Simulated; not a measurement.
**Si, Si63 defect cell: relaxing cell and atoms, single point and relaxing the atoms**

The task, for Si, Si63 defect cell: 4 runs in a chain (relaxing cell and atoms, single point and relaxing the atoms).

Program: an electronic-structure code. Level of theory: DFT LDA, scalar-relativistic, plane waves, PAW. These are calculated values, not measurements.

**The experiment to reproduce.**

Silicon, diamond-cubic phase (Si-I, Fd-3m): measured properties

Q: What are the lattice dimensions?
A: X-ray diffraction at room temperature on 99.999% pure silicon compressed in helium gives a zero-pressure volume of 20.021 ± 0.001 Å³ per atom from a Vinet fit [2]. A Birch–Murnaghan fit to the same data gives about 0.01 Å³ less [2], so the choice of equation outweighs the quoted error. EXAFS on a reference crystal gives a Si–Si distance of 2.355 ± 0.003 Å [8]. A static calculation omits zero-point expansion, which enlarges the volume by roughly 0.5%; thermal expansion up to room temperature adds much less.

Q: How stiff is the crystal?
A: Phonon imaging of an undoped [100] platelet at ambient conditions gives C₁₁ = 165.7, C₁₂ = 63.9 and C₄₄ = 79.5 GPa, from a fit that leaves out the undetected fast transverse mode [6]. At 7.75 GPa the constants are 196.9, 104 and 80 GPa [6]. The ambient set implies a bulk modulus near 98 GPa, the usual value. The Vinet fit gives 101.5 ± 0.3 GPa with a pressure derivative of 3.43 ± 0.05 [2]; this derivative is unusually low (about 4.2 is usual), and since the two parameters are correlated, they are best used together. For the third-order combination C₁₁₁ + 2C₁₁₂, phonon imaging gives −1860 GPa, beside −1854 and −1729 GPa quoted from earlier experiments [6].

Q: What is the band gap?
A: The indirect optical gap is 1.1230 ± 0.0023 eV at 293 K, measured by transmittance on a non-irradiated, high-resistivity phosphorus-doped crystal [1]. It is the intercept of a straight line fitted to the square root of the absorption coefficient between 1.2 and 1.3 eV [1], so it still contains phonon and exciton energies. Electron–phonon coupling places the gap below that of a static lattice: zero-point motion lowers it by roughly 0.06 eV, and warming to room temperature by roughly another 0.05 eV.

Q: What other spectroscopic values are there?
A: Second-derivative ellipsometry at room temperature places the E₁ and E₂ critical points at 3.4 and 4.3 eV; the silicon wafer lay under a suboxide layer, and the source assigns both features to the wafer [4]. The refractive index, derived from reflectance, is 3.476 ± 0.014 at 1543 nm and 3.441 ± 0.025 at 2140 nm [3]. At 2504 and 3011 nm it is 3.31 and 3.30, each ± 0.16 [3]; this apparent drop lies within the error and should not be read as dispersion. The Raman line of a silicon substrate beneath ReS₂ lies at 520.7 cm⁻¹ at room temperature [5]. In photoemission from clean p-type Si(100), the Si 2p level lies 98.90 ± 0.05 eV below the valence-band edge, which was found by linear extrapolation [7].

Q: Up to what pressure does this phase persist?
A: On compression in helium at room temperature, diffraction peaks of the β-tin and Imma phases appear at 13.1 GPa, alongside those of the diamond phase [2]. This is an onset on loading, and the equilibrium transition pressure may be lower.

Sources

[1] "Influence of radiation damage on the absorption of near-infrared light in silicon" (2019, arXiv:1905.03874)
[2] "Quasi-hydrostatic equation of state of silicon up to 1 megabar at ambient temperature" (2019, doi:10.1038/s41598-019-51931-1)
[3] "Tunable Optical Coherence Tomography in the Infrared Range Using Visible Photons" (2017, arXiv:1710.02343)
[4] "Investigation of physical and electrical properties of a suboxide layer at Si/Si-hexafluoride interface" (2024, doi:10.1038/s41598-024-63377-1)
[5] "Raman vibrational spectra of bulk to monolayer ReS2 with lower symmetry" (2015, arXiv:1502.02835)
[6] "Equation of State, Stability, Anisotropy and Nonlinear Elasticity of Diamond-Cubic (ZB) Silicon by Phonon Imaging at High Pressure" (2010, arXiv:1007.2730)
[7] "Effects of Annealing Ambient on the Characteristics of LaAlO3 Films Grown by Atomic Layer Deposition" (2017, doi:10.1186/s11671-017-1889-z)
[8] "High resolution scanning tunnelling microscopy and extended x-ray-absorption fine structure study of the (533) silicide structure on Cu(001)" (2013, arXiv:1308.2076)

The values used for the comparison:

“Dopant-enhanced solid phase epitaxy in buried amorphous silicon layers”, 2010, arxiv:1007.5372 quotes, for a bulk crystal of Si at 0 K: band gap 1.1692 eV.

The runs below are set against these values where they give the same quantity.

### Step 1. Starting point

It takes space group Fd-3m (No. 227, cubic). Conventional cell: a = 5.430 Å, b = 5.430 Å, c = 5.430 Å, α = 90.00°, β = 90.00°, γ = 90.00°. Si (site symmetry -43m) is surrounded by 4 Si at 2.35 Å.

Structure file:

```xyz
2
Lattice="0.0000 2.7150 2.7150 2.7150 0.0000 2.7150 2.7150 2.7150 0.0000" Properties=species:S:1:pos:R:3 pbc="T T T"
Si    0.0000    0.0000    0.0000
Si    1.3575    1.3575    1.3575
```

### Step 2. Relaxing cell and atoms: Si, no spin

input.yaml

```yaml
crystal:
  lattice:
    - [0.0, 2.715, 2.715]
    - [2.715, 0.0, 2.715]
    - [2.715, 2.715, 0.0]
  atoms:
    - { symbol: Si, position: [0.0, 0.0, 0.0] }
    - { symbol: Si, position: [0.25, 0.25, 0.25] }
scf:
  occupations: { method: gaussian, width: 0.01 }
output:
  forces: true
  stress: true
  eigenvalues: true
  write_density: true
  write_potential: true
  elf: true
  volumetric_format: npy
hamiltonian:
  xc: lda
kpoints:
  mp_grid: { grid: [10, 10, 10] }
relax:
  f_tol: 0.005
  cell: { stress_tol: 0.02 }
```

Launch:

```bash
dft run input.yaml --threads 4 --pin off --max-ram 14336MiB --backend cpu --events-out ev --progress --plain --runs-dir out
```

Output:

```text
Warning: RAYON_NUM_THREADS=4 ignored (pool sized by the plan → 4); use --threads N
Engine: dft, aarch64-unknown-linux-gnu
Pseudopotentials: kind: paw
Pseudopotential: Si, paw, valence charge 4, recommended cutoff 420 eV (normal), Si.paw
Functional definition: SPW92
  exchange = slater_x
  correlation = pw_c
Crystal: 2 atoms, lattice volume = 40.026 Å³
Basis set: ecut = 420 eV, 749 PW (Γ)
Bands: 8, of which v1, the nominal top of the filled ones, is band 4 counted from 1 (3 counted from 0)
Symmetry: 48 space group operations
Space group: Fd-3m (ITA 227), of the structure as read, at distance tolerance 3.4e-5 Å
k-points: 47 of 1000
Non-local potential: Si, projectors of the file, l = 0: 2, l = 1: 2, l = 2: 2
PAW form: soft (Blöchl's): semilocal exchange-correlation on the pseudo side does not see the compensation charge
PAW frozen core: Si, regenerated for the run's functional, and the local potential with it (the file was generated under x = pbe(κ = 0.804, μ = 0.2195149727645171), c = pbe(β = 0.06672455060314922))
PAW one-centre angular grid: Si, 110 points (default); XC on 64 Gauss nodes
Initial density: superposition of atomic densities (neutral atoms: chi_scale 0, normalization atom), corrected by the library's trained network
Initial wavefunctions: pseudopotential atomic-orbital guess
Functional: x = slater, c = lda
SCF iter   1: F=—  HF=-1217.293777 eV  |F-HF|=—  |Δ(HF+E_count)|=         —  Δρ=4.28e-3  dr2=4.34e-3  ethr=1.77e-3  ⟨swp⟩=6.2  Hψ=3415  notcnv=0
preconditioner: auto → none  [insulator: Δε(μ)=0.485 eV  Ē_g=9.410 eV  σ=0.010 eV  W_gap=1.00  n_scr=8 (ndim 8)  ℏωp=16.6 eV  f_vac=0.000  D(μ)=0.00/eV (n_scr^D=0)  ε∞_Penn≈4.1]
SCF iter   2: F=—  HF=-1217.293247 eV  |F-HF|=—  |Δ(HF+E_count)|=   5.30e-4  Δρ=1.98e-3  dr2=9.17e-4  ethr=5.42e-5  ⟨swp⟩=2.1  Hψ=870  notcnv=0
SCF iter   3: F=—  HF=-1217.293081 eV  |F-HF|=—  |Δ(HF+E_count)|=   1.66e-4  Δρ=8.40e-5  dr2=2.67e-6  ethr=1.15e-5  ⟨swp⟩=2.1  Hψ=574  notcnv=0
SCF iter   4: F=—  HF=-1217.293080 eV  |F-HF|=—  |Δ(HF+E_count)|=   3.50e-7  Δρ=2.98e-5  dr2=3.75e-7  ethr=3.34e-8  ⟨swp⟩=2.1  Hψ=564  notcnv=0
iter 5 did not close the SCF: its close was put off for the readings that it lacked (scf_convergence_deferred on its scf_iter line)
SCF iter   5: F=-1217.293080 eV  HF=-1217.293080 eV  |F-HF|=9.40e-9  |Δ(HF+E_count)|=   1.32e-7  Δρ=8.86e-6  dr2=2.28e-8  ethr=4.68e-9  ⟨swp⟩=2.0  Hψ=564  notcnv=0
SCF iter   6: F=-1217.293080 eV  HF=-1217.293080 eV  |F-HF|=3.41e-12  |Δ(HF+E_count)|=   6.42e-9  Δρ=1.64e-7  dr2=7.80e-12  ethr=2.85e-10  ⟨swp⟩=5.0  Hψ=1845  notcnv=0
SCF 1 converged in 6 iterations: F = -1217.293080 eV  dr2 = 7.80e-12
relax step   1: F+E_penalty+E_count = -1217.29308023 eV  Δ(F+E_penalty+E_count) = +0.000e0 eV  max|allowed force component| = 1.850e-17 eV/Å  Δτ_max = 0.0000 Å  P = -1.447 GPa  Ω = 40.026 Å³  (6 SCF iters, dr2 threshold 1.00e-7 eV, accepted)
Crystal: 2 atoms, lattice volume = 39.560 Å³
Initial density: handed on by an earlier stage of this run
Initial wavefunctions: those handed on with the density
iter 1 solved again at ethr=3.86e-6 eV; its pass at ethr=3.10e-3 eV (dr2=3.09e-4 eV) is discarded
SCF iter   1: F=—  HF=-1217.295984 eV  |F-HF|=—  |Δ(HF+E_count)|=         —  Δρ=7.46e-4  dr2=3.19e-4  ethr=3.86e-6  ⟨swp⟩=2.7  Hψ=3502  notcnv=0
preconditioner: auto → none  [insulator: Δε(μ)=0.470 eV  Ē_g=9.468 eV  σ=0.010 eV  W_gap=1.00  n_scr=8 (ndim 8)  ℏωp=16.7 eV  f_vac=0.000  D(μ)=0.00/eV (n_scr^D=0)  ε∞_Penn≈4.1]
SCF iter   2: F=—  HF=-1217.295864 eV  |F-HF|=—  |Δ(HF+E_count)|=   1.20e-4  Δρ=2.64e-4  dr2=3.41e-5  ethr=3.86e-6  ⟨swp⟩=2.0  Hψ=539  notcnv=0
SCF iter   3: F=—  HF=-1217.295850 eV  |F-HF|=—  |Δ(HF+E_count)|=   1.35e-5  Δρ=3.31e-5  dr2=3.10e-7  ethr=4.26e-7  ⟨swp⟩=2.0  Hψ=564  notcnv=0
SCF iter   4: F=-1217.295850 eV  HF=-1217.295850 eV  |F-HF|=2.49e-10  |Δ(HF+E_count)|=   5.62e-8  Δρ=1.34e-6  dr2=4.71e-10  ethr=2.50e-9  ⟨swp⟩=8.5  Hψ=2589  notcnv=0
SCF 2 converged in 4 iterations: F = -1217.295850 eV  dr2 = 4.71e-10
relax step   2: F+E_penalty+E_count = -1217.29585034 eV  Δ(F+E_penalty+E_count) = -2.770e-3 eV  max|allowed force component| = 5.089e-17 eV/Å  Δτ_max = 0.0000 Å  P = -0.359 GPa  Ω = 39.560 Å³  energy of the carried Pulay correction = +1.287e-4 eV  (4 SCF iters, dr2 threshold 2.00e-7 eV, accepted)
Crystal: 2 atoms, lattice volume = 39.409 Å³
iter 1 solved again at ethr=4.24e-7 eV; its pass at ethr=3.10e-3 eV (dr2=3.39e-5 eV) is discarded
SCF iter   1: F=—  HF=-1217.296073 eV  |F-HF|=—  |Δ(HF+E_count)|=         —  Δρ=2.47e-4  dr2=3.49e-5  ethr=4.24e-7  ⟨swp⟩=2.2  Hψ=3393  notcnv=0
preconditioner: auto → none  [insulator: Δε(μ)=0.457 eV  Ē_g=9.484 eV  σ=0.010 eV  W_gap=1.00  n_scr=8 (ndim 8)  ℏωp=16.7 eV  f_vac=0.000  D(μ)=0.00/eV (n_scr^D=0)  ε∞_Penn≈4.1]
SCF iter   2: F=—  HF=-1217.296060 eV  |F-HF|=—  |Δ(HF+E_count)|=   1.31e-5  Δρ=8.72e-5  dr2=3.73e-6  ethr=4.24e-7  ⟨swp⟩=2.0  Hψ=539  notcnv=0
SCF iter   3: F=-1217.296059 eV  HF=-1217.296059 eV  |F-HF|=7.75e-9  |Δ(HF+E_count)|=   1.41e-6  Δρ=1.10e-5  dr2=3.38e-8  ethr=2.50e-9  ⟨swp⟩=6.4  Hψ=2138  notcnv=0
SCF 3 converged in 3 iterations: F = -1217.296059 eV  dr2 = 3.38e-8
relax step   3: F+E_penalty+E_count = -1217.29605853 eV  Δ(F+E_penalty+E_count) = -2.082e-4 eV  max|allowed force component| = 5.725e-17 eV/Å  Δτ_max = 0.0000 Å  P = +0.009 GPa  Ω = 39.409 Å³  energy of the carried Pulay correction = +1.709e-4 eV  (3 SCF iters, dr2 threshold 2.00e-7 eV, accepted)
Initial wavefunctions: pseudopotential atomic-orbital guess (no wavefunctions were taken with the density)
iter 1 solved again at ethr=9.24e-8 eV; its pass at ethr=3.10e-3 eV (dr2=7.39e-6 eV) is discarded
SCF iter   1: F=—  HF=-1217.295907 eV  |F-HF|=—  |Δ(HF+E_count)|=         —  Δρ=1.72e-5  dr2=4.12e-8  ethr=9.24e-8  ⟨swp⟩=3.0  Hψ=4665  notcnv=0
preconditioner: auto → none  [insulator: Δε(μ)=0.454 eV  Ē_g=9.483 eV  σ=0.010 eV  W_gap=1.00  n_scr=8 (ndim 8)  ℏωp=16.7 eV  f_vac=0.000  D(μ)=0.00/eV (n_scr^D=0)  ε∞_Penn≈4.1]
SCF iter   2: F=—  HF=-1217.295908 eV  |F-HF|=—  |Δ(HF+E_count)|=   3.75e-7  Δρ=8.53e-6  dr2=9.77e-9  ethr=5.15e-10  ⟨swp⟩=1.4  Hψ=404  notcnv=0
SCF iter   3: F=—  HF=-1217.295908 eV  |F-HF|=—  |Δ(HF+E_count)|=   4.95e-9  Δρ=2.64e-7  dr2=1.26e-11  ethr=1.22e-10  ⟨swp⟩=1.2  Hψ=393  notcnv=0
SCF iter   4: F=-1217.295908 eV  HF=-1217.295908 eV  |F-HF|=4.55e-13  |Δ(HF+E_count)|=  7.96e-12  Δρ=6.18e-8  dr2=5.01e-13  ethr=1.00e-12  ⟨swp⟩=5.2  Hψ=1327  notcnv=0
SCF 4 converged in 4 iterations: F = -1217.295908 eV  dr2 = 5.01e-13
relax step   4: F+E_penalty+E_count = -1217.29590785 eV  Δ(F+E_penalty+E_count) = +1.507e-4 eV  max|allowed force component| = 5.725e-17 eV/Å  Δτ_max = 0.0000 Å  P = +0.003 GPa  Ω = 39.409 Å³  stress off target by 3.23e-3 GPa  SCF on the basis re-selected at this cell (its energy is not comparable with the rows above)  (4 SCF iters)
basis re-selected at this cell: Δ(F+E_penalty+E_count) = +1.507e-4 eV, ΔP = -0.006 GPa vs the last step (what re-selecting the basis moved, of the pressure what is left beyond the Pulay correction that the steps carried, after the strain that the cell walked since its last selection, with what the two solves' SCF thresholds leave and, on support functions, any second-order correction that the steps lacked; it is no measure of the basis error at this ecutwfc). This SCF's stress stands 3.23e-3 GPa from its target on what of the cell is left free (relax.cell.stress_tol is 2.00e-2 GPa) and its largest allowed force component is 5.72e-17 eV/Å (relax.f_tol is 5.00e-3 eV/Å): within both
SCF converged after 4 iterations
Free energy (F): -1217.295908 eV
Harris-Foulkes:  -1217.295908 eV  (|F-HF|=4.55e-13)
Internal energy: -1217.295908 eV  (E = F + TS)
E sigma→0 (E₀):  -1217.295908 eV
Fermi energy:    6.445936 eV
--- Per-component energies (eV) ---
  E_band       = 8.796146
  E_kinetic    = 81.471107
  E_local      = -55.917765  (includes V_loc(G=0)·N_el)
  E_nonlocal   = 54.267247
  E_hartree    = 14.688544
  E_xc         = -109.860371
  E_vxc        = -94.574988  (∫ρ·V_xc dr)
  E_paw        = -972.365490  (= ΣΔE_a)
  E_vpaw       = -5.826555  (= ΣTr[D̂ρ^β])
  E_aug_tail   = 0.000011  (compensation charges beyond the density's cutoff)
  E_ewald      = -229.747851
  E_core_change = 0.168661  (= ΣΔE_core)
  E_smearing   = -0.000000  (= −TS)
  E_closure    = 0.000000  (closes the sum)
  Σ components = -1217.295908   (vs F -1217.295908, Δ=0.00e0)
--- Forces (eV/Å), atoms counted from 1 ---
  atom   1  Si     0.00000000    -0.00000000    -0.00000000
  atom   2  Si    -0.00000000     0.00000000     0.00000000
  max |Σ_I F_I| component: 2.78e-17 eV/Å
--- Stress (GPa, compression-positive) ---
        0.003226       0.000000       0.000000
       -0.000000       0.003226      -0.000000
        0.000000      -0.000000       0.003226
  P = ⅓ Tr σ = 0.0032 GPa (0.032 kbar)
--- Band table (eV; the first three rows and the last of 47) ---
  k-point 0: bands = ["-5.8554", "6.2189", "6.2189", "6.2189", "8.7518", "8.7518", "8.7518", "9.5819"]
  k-point 1: bands = ["-5.7226", "5.0575", "6.0167", "6.0167", "8.7570", "9.0484", "9.0484", "10.5032"]
  k-point 2: bands = ["-5.3305", "3.1725", "5.6313", "5.6313", "8.3901", "9.5587", "9.5587", "12.2503"]
  k-point 46: bands = ["-1.4990", "-1.4990", "2.3555", "2.3555", "9.5713", "9.5713", "12.1129", "12.1129"]
--- Relaxed structure (3 steps of the walk, 3 accepted, 1 SCFs on fresh bases) ---
  F+E_penalty+E_count = -1217.29590785 eV   max|allowed force component| = 5.725e-17 eV/Å   (the final SCF, on the basis selected at the relaxed cell)
  cell:  # Å, volume = 39.4088 Å³
    - [1.9744566627470413e-34, 2.7009778455460314, 2.7009778455460314]
    - [2.7009778455460314, -1.6559959106910676e-34, 2.7009778455460314]
    - [2.7009778455460314, 2.7009778455460314, -3.3756839717933293e-34]
  atoms:
    - { symbol: Si, position: [3.8331651268066224e-36, -1.2700245902070139e-35, -4.52128754113697e-35] }
    - { symbol: Si, position: [0.25, 0.25, 0.25] }
```

Run time: 1.6 s. Hardware: 4 threads of Arm Neoverse V2, shared host; peak memory 0.29 GiB.

Step by step:

```csv
step,E - E(step 1) (eV/cell),largest force component (eV/Å),pressure (GPa),volume (Å³)
1,0.0000,0.0000,-1.45,40.03
2,-0.0028,0.0000,-0.36,39.56
3,-0.0030,0.0000,0.01,39.41
4,-0.0028,0.0000,0.00,39.41
```

Step 1 is the start. Step 4 repeats the geometry before it on a plane-wave basis chosen anew for that cell, so its energy need not be comparable with the rows above.

Lengths and angles in the start's conventional setting:

|  | before | after | change |
| --- | --- | --- | --- |
| a (Å) | 5.430 | 5.402 | -0.5 % |
| b (Å) | 5.430 | 5.402 | -0.5 % |
| c (Å) | 5.430 | 5.402 | -0.5 % |
| volume (Å³/atom) | 20.01 | 19.70 | -1.5 % |
| shortest distance (Å) | 2.351 | 2.339 | -0.5 % |
| space group (0.01 Å) | Fd-3m | Fd-3m | same |

The run keeps the 48 symmetry operations of the start, so it could not have lowered the symmetry.

Axes a, b and c in the maps are those of this run's conventional cell (a, b, c = 5.402, 5.402, 5.402 Å).

Density in a lattice plane of the grid's cell (edges 5.40 and 5.40 Å, at 0.000 of the third edge), which holds Si.

Ten even steps from ' ' (0.02 e/Å³) to '@' (0.40 e/Å³):
```
::==##@@%%**--::..              ..::--**%%@@##==
##%%@@@@%%++--::..              ..::--++%%@@@@%%
@@@@@@%%##++--::::......  ......::::--++##%%@@@@
********++==----::::::::::::::::::----==++******
------------------------------------------------
::::::::::----==++**************++==----::::::::
  ......::::--++##%%@@@@@@@@@@%%##++--::::......
        ..::--++%%@@@@%%##%%@@@@%%++--::..      
        ..::--**%%@@##==::==##@@%%**--::..      
        ..::--**%%%%++::  ::++%%%%**--::..      
        ..::--**%%@@##==::==##@@%%**--::..      
        ..::--++%%@@@@%%##%%@@@@%%++--::..      
  ......::::--++##%%@@@@@@@@@@%%##++--::::......
::::::::::----==++**************++==----::::::::
------------------------------------------------
********++==----::::::::::::::::::----==++******
@@@@@@%%##++--::::......  ......::::--++##%%@@@@
##%%@@@@%%++--::..              ..::--++%%@@@@%%
::==##@@%%**--::..              ..::--**%%@@##==
  ::++%%%%**--::..              ..::--**%%%%++::
```
Columns run along the first of these edges and rows up along the second, over one cell in 24 and 20 even steps from the bottom left corner. Atoms in the plane (fractional): Si at (0.00, 0.00), Si at (0.50, 0.50).

ELF in the same plane.

Ten even steps from ' ' (0.02) to '@' (0.79):
```
----++##%%%%**--..              ..--**%%%%##++--
==++##@@@@%%**==::..          ..::==**%%@@@@##++
##%%@@@@@@%%**==--::..........::--==**%%@@@@@@%%
##%%%%@@%%##**++====----------====++**##%%@@%%%%
++**********++**********++**********++**********
------====++**##%%@@%%%%##%%%%@@%%##**++====----
......::--==**%%@@@@@@%%##%%@@@@@@%%**==--::....
      ..::==**%%@@@@##++==++##@@@@%%**==::..    
        ..--**%%%%##++------++##%%%%**--..      
        ..--++##%%**--==**==--**%%##++--..      
        ..--**%%%%##++------++##%%%%**--..      
      ..::==**%%@@@@##++==++##@@@@%%**==::..    
......::--==**%%@@@@@@%%##%%@@@@@@%%**==--::....
------====++**##%%@@%%%%##%%%%@@%%##**++====----
++**********++**********++**********++**********
##%%%%@@%%##**++====----------====++**##%%@@%%%%
##%%@@@@@@%%**==--::..........::--==**%%@@@@@@%%
==++##@@@@%%**==::..          ..::==**%%@@@@##++
----++##%%%%**--..              ..--**%%%%##++--
**==--**%%##++--..              ..--++##%%**--==
```
Columns run along the first of these edges and rows up along the second, over one cell in 24 and 20 even steps from the bottom left corner. Atoms in the plane (fractional): Si at (0.00, 0.00), Si at (0.50, 0.50).

Both are smooth fields of the valence electrons: close to the nuclei they are not physical.

Maxima of ELF outside the ion cores: 0.95 on the Si–Si line, 1.0 Å from Si.

(Continued in part 2 of 3.)
